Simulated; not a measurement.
**HgSe: stress in a strained cell**

HgSe is deformed so: zz strain of +3 %. What stress and forces result, by LAPW, PAW and all-electron datasets made for the crystal?

Program: an electronic-structure code. Level of theory: DFT PBE, scalar-relativistic. These are calculated values, not measurements.

## 1. The starting structure

Symmetry: F-43m, No. 216, cubic system. The conventional cell has a = 6.072 Å, b = 6.072 Å, c = 6.072 Å, α = 90.00°, β = 90.00°, γ = 90.00°. Around Hg (site symmetry -43m) lie 4 Se at 2.63 Å. Se (site symmetry -43m) is surrounded by 4 Hg at 2.63 Å.

Coordinates:

```cif
data_structure
_symmetry_space_group_name_H-M 'P 1'
_symmetry_Int_Tables_number 1
_cell_length_a 4.2936
_cell_length_b 4.2936
_cell_length_c 4.2936
_cell_angle_alpha 60.000
_cell_angle_beta 60.000
_cell_angle_gamma 60.000
_cell_volume 55.97
loop_
_atom_site_label
_atom_site_type_symbol
_atom_site_fract_x
_atom_site_fract_y
_atom_site_fract_z
_atom_site_occupancy
Hg1 Hg 0.00000 0.00000 0.00000 1
Se1 Se 0.75000 0.75000 0.75000 1
```

Atoms are numbered in the order of the input: Hg1, Se2.

## 2. After the deformation

Space group F-43m before, I-4m2 after.

## 3. Full-potential LAPW

input.yaml reads:

```yaml
crystal:
  lattice:
    - [0.0, 3.036, 3.12708]
    - [3.036, 0.0, 3.12708]
    - [3.036, 3.036, 0.0]
  atoms:
    - { symbol: Hg, position: [0.0, 0.0, 0.0] }
    - { symbol: Se, position: [0.75, 0.75, 0.75] }
kpoints:
  mp_grid: { grid: [8, 8, 8] }
  band_path:
    path:
      - [0.0, 0.0, 0.0]
      - [0.5, 0.0, 0.5]
      - [0.75, 0.25, 0.5]
      - [0.5, 0.5, 0.5]
      - [0.0, 0.0, 0.0]
      - [0.5, 0.5, 0.0]
      - [0.6321755114, 0.6321755114, 0.2643510227]
      - [0.3678244886, 0.3678244886, 0.7356489773]
      - [0.0, 0.0, 0.0]
    npoints: 5
scf:
  occupations: { method: fermi_dirac, width: 0.01 }
hamiltonian:
  xc: pbe
  pseudopotentials: { kind: all_electron, lapw: { basis_error: 0.0005 } }
output:
  forces: true
  stress: true
  eigenvalues: true
```

On the command line:

```console
$ dft run input.yaml --threads 1 --pin off --max-ram 3072MiB --backend cpu --events-out ev --progress --plain --runs-dir out
```

Standard output, shortened:

```text
LAPW: plane waves up to 8.775 Å⁻¹, error target 5.0e-4 eV per atom; small_component_spin mean_spin; Se in spheres of 1.271 Å, 24 of its electrons in bands, Dirac shells []; Hg in spheres of 1.385 Å, 44 of its electrons in bands, Dirac shells []
[...]
Pseudopotentials: kind: all_electron
Pseudopotential: Hg, LAPW, valence charge 44, Koelling and Harmon's equation, gaussian nucleus
Pseudopotential: Se, LAPW, valence charge 24, Koelling and Harmon's equation, gaussian nucleus
Functional definition: PBE
[...]
Crystal: 2 atoms, lattice volume = 57.646 Å³
Basis set: ecut = 293.34188007002274 eV, 641 PW (Γ), FFT grids on a1−a2, a2, a3, exchange–correlation at level 2
Bands: 41, of which v1, the nominal top of the filled ones, is band 34 counted from 1 (33 counted from 0)
Symmetry: 8 space group operations
Space group: I-4m2 (ITA 119), of the structure as read, at distance tolerance 3.9e-5 Å
k-points: 59 of 512 (time reversal used)
[...]
SCF iter   1: F=—  HF=-599956.218833 eV  |F-HF|=—  |Δ(HF+E_count)|=         —  Δρ=2.53e-2  dr2=7.48e-1  ethr=1.10e-3  ⟨swp⟩=2.0  Hψ=14933  notcnv=0
[...]
the basis was enlarged: its passes take 199.7 KiB over the memory plan, 1 of 1 planned eigensolver slots
[...]
SCF iter   7: F=-599955.911023 eV  HF=-599955.911023 eV  |F-HF|=8.08e-8  |Δ(HF+E_count)|=   1.21e-6  Δρ=8.20e-6  dr2=2.54e-8  ethr=1.07e-9  ⟨swp⟩=3.0  Hψ=7378  notcnv=0
[...]
NSCF: frozen V_eff on 41 k-points
SCF converged after 7 iterations
Free energy (F): -599955.911023 eV
[...]
E sigma→0 (E₀):  -599955.910996 eV
Entropy (-TS):   -0.000054 eV (-0.027 meV/atom)
Fermi energy:    10.019271 eV
[...]
--- Forces (eV/Å), atoms counted from 1 ---
  atom   1  Hg     0.00000000     0.00000000    -0.00000000
  atom   2  Se    -0.00000000    -0.00000000     0.00000000
[...]
--- Stress (GPa, compression-positive) ---
        3.189201      -0.000000      -0.000000
       -0.000000       3.189201       0.000000
       -0.000000       0.000000       2.832368
  P = ⅓ Tr σ = 3.0703 GPa (30.703 kbar)
--- Band table (eV; the first three rows and the last of 59) ---
[...]
```

Wall time 33 s (1 thread of Intel Xeon 6975P-C (Granite Rapids), shared host); peak memory 0.47 GiB.

Read from it: pressure 3.07 GPa; no gap.

## 4. PAW with frozen cores

input.yaml reads:

```yaml
crystal:
  lattice:
    - [0.0, 3.036, 3.12708]
    - [3.036, 0.0, 3.12708]
    - [3.036, 3.036, 0.0]
  atoms:
    - { symbol: Hg, position: [0.0, 0.0, 0.0] }
    - { symbol: Se, position: [0.75, 0.75, 0.75] }
kpoints:
  mp_grid: { grid: [8, 8, 8] }
scf:
  occupations: { method: fermi_dirac, width: 0.01 }
hamiltonian:
  xc: pbe
  pseudopotentials: { kind: paw }
output:
  forces: true
  stress: true
  eigenvalues: true
  efg: { contact_densities: true }
```

On the command line:

```console
$ dft run input.yaml --threads 1 --pin off --max-ram 3072MiB --backend cpu --events-out ev --progress --plain --runs-dir out
```

Standard output, shortened:

```text
Hg: output.efg is read without spin–orbit coupling, which moves field gradients at and beside such atoms by some per cent and up to a factor of two; PAW files take it under magnetization.noncollinear and magnetization.spin_orbit
[...]
Pseudopotentials: kind: paw
Pseudopotential: Hg, paw, valence charge 20, recommended cutoff 420 eV (normal)
Pseudopotential: Se, paw, valence charge 16, recommended cutoff 420 eV (normal)
[... 1 set-up line as earlier in the session ...]
[...]
Crystal: 2 atoms, lattice volume = 57.646 Å³
Basis set: ecut = 420 eV, 1131 PW (Γ), exchange–correlation on 60×60×60 points (8 copies of the dense FFT grid, shifted against one another)
Bands: 22, of which v1, the nominal top of the filled ones, is band 18 counted from 1 (17 counted from 0)
[... 2 set-up lines as earlier in the session ...]
[...]
Free energy (F): -19282.923732 eV
[...]
E sigma→0 (E₀):  -19282.923705 eV
Entropy (-TS):   -0.000054 eV (-0.027 meV/atom)
Fermi energy:    8.489056 eV
[...]
--- Forces (eV/Å), atoms counted from 1 ---
  atom   1  Hg    -0.00000000     0.00000000     0.00000000
  atom   2  Se     0.00000000     0.00000000     0.00000000
[...]
--- Stress (GPa, compression-positive) ---
        3.186880      -0.000000      -0.000000
        0.000000       3.186880       0.000000
        0.000000       0.000000       2.829752
  P = ⅓ Tr σ = 3.0678 GPa (30.678 kbar)
--- PAW observables at the nuclei: V_zz in 10²¹ V/m², potentials from the cell's mean, atoms counted from 1 ---
  atom   1  Hg V_zz =    -1.791579   η = 0.0000   by run symmetry: allowed
            electrostatic potential = -16788.335597 V   contact ρ = 14129201.104195 e/Å³
  atom   2  Se V_zz =    +1.051032   η = 0.0000   by run symmetry: allowed
            electrostatic potential = -4710.895092 V   contact ρ = 262885.789476 e/Å³
--- Band table (eV; the first three rows and the last of 59) ---
[... band rows left out ...]
[...]
```

It took 4.2 s on 1 thread of Intel Xeon 6975P-C (Granite Rapids), shared host; peak memory 0.47 GiB.

This run gives: pressure 3.07 GPa; no gap; Vzz Hg1 -1.79 (η = 0.00), Se2 1.05 (η = 0.00) (10²¹ V/m²).

## 5. All-electron PAW on datasets made for the crystal

Changes to input.yaml since step 4:

```diff
@@ -14,3 +14,3 @@
   xc: pbe
-  pseudopotentials: { kind: paw }
+  pseudopotentials: { kind: all_electron, datasets: crystal }
 output:
```

On the command line:

```console
$ dft run input.yaml --threads 1 --pin off --max-ram 3072MiB --backend cpu --events-out ev --progress --plain --runs-dir out
```

Standard output, shortened:

```text
[...]
Hg: output.efg is read without spin–orbit coupling, which moves field gradients at and beside such atoms by some per cent and up to a factor of two; PAW files take it under magnetization.noncollinear and magnetization.spin_orbit
[...]
[... 1 set-up line as earlier in the session ...]
Pseudopotential: Hg, paw, valence charge 20, recommended cutoff 240 eV (normal), Koelling and Harmon's equation, gaussian nucleus
Pseudopotential: Se, paw, valence charge 16, recommended cutoff 240 eV (normal), Koelling and Harmon's equation, gaussian nucleus
[... 1 set-up line as earlier in the session ...]
[...]
Crystal: 2 atoms, lattice volume = 57.646 Å³
Basis set: ecut = 240 eV, 515 PW (Γ), exchange–correlation on 48×48×48 points (8 copies of the dense FFT grid, shifted against one another)
Bands: 13, of which v1, the nominal top of the filled ones, is band 9 counted from 1 (8 counted from 0)
[... 1 set-up line as earlier in the session ...]
[...]
  atom   1  Hg     0.00000000    -0.00000000     0.00000000
  atom   2  Se     0.00000000     0.00000000     0.00000000
[...]
--- Stress (GPa, compression-positive) ---
        3.189198       0.000000       0.000000
        0.000000       3.189198       0.000000
       -0.000000       0.000000       2.832278
  P = ⅓ Tr σ = 3.0702 GPa (30.702 kbar)
  It holds what live shells' own plane waves past their cutoff add
--- PAW observables at the nuclei: V_zz in 10²¹ V/m², potentials from the cell's mean, atoms counted from 1 ---
  atom   1  Hg V_zz =    -1.771867   η = 0.0000   by run symmetry: allowed
            electrostatic potential = -16788.215155 V   contact ρ = 14120480.584691 e/Å³
  atom   2  Se V_zz =    +1.063430   η = 0.0000   by run symmetry: allowed
            electrostatic potential = -4710.862523 V   contact ρ = 262956.228401 e/Å³
--- Band table (eV; the first three rows and the last of 59) ---
  k-point 0: bands = ["-3.2982", "2.9598", "2.9752", "2.9752", "3.6576", "3.6837", "9.0249", "9.9199", "10.0193", "10.0193", "15.5251"]
[...]
```

It took 9.1 s on 1 thread of Intel Xeon 6975P-C (Granite Rapids), shared host; peak memory 0.59 GiB.

Read from it: pressure 3.07 GPa; no gap; Vzz Hg1 -1.77 (η = 0.00), Se2 1.06 (η = 0.00) (10²¹ V/m²).

## 6. Side by side

Stress (GPa, compression positive):

```
          method    xx    yy    zz    yz    xz    xy
            LAPW  3.19  3.19  2.83  0.00  0.00  0.00
             PAW  3.19  3.19  2.83  0.00  0.00  0.00
crystal datasets  3.19  3.19  2.83  0.00  0.00  0.00
```

```
          method  pressure (GPa)  Vzz Hg1 (10²¹ V/m²)  Vzz Se2 (10²¹ V/m²)  SCF cycles, all passes
            LAPW            3.07                    –                    –                       7
             PAW            3.07                -1.79                 1.05                       6
crystal datasets            3.07                -1.77                 1.06                      10
```

## 7. Results

| quantity | value |
| --- | --- |
| pressure | LAPW 3.07, PAW 3.07, crystal datasets 3.07 GPa |
| largest shear or deviatoric stress (LAPW) | 0.24 GPa |

**Reading.** The largest part of the stress beyond the pressure is 0.24 GPa in size, in the zz component; the atoms are carried along and not relaxed. No run of the undeformed cell stands beside it, so the pressure holds what the given cell had before the change. PAW: stress within 0.01 GPa of LAPW. Crystal datasets: stress within 0.01 GPa of LAPW. Spin-orbit coupling is left out, though the cell holds Hg; in elements this heavy it can shift bands and gaps by tenths of an eV.
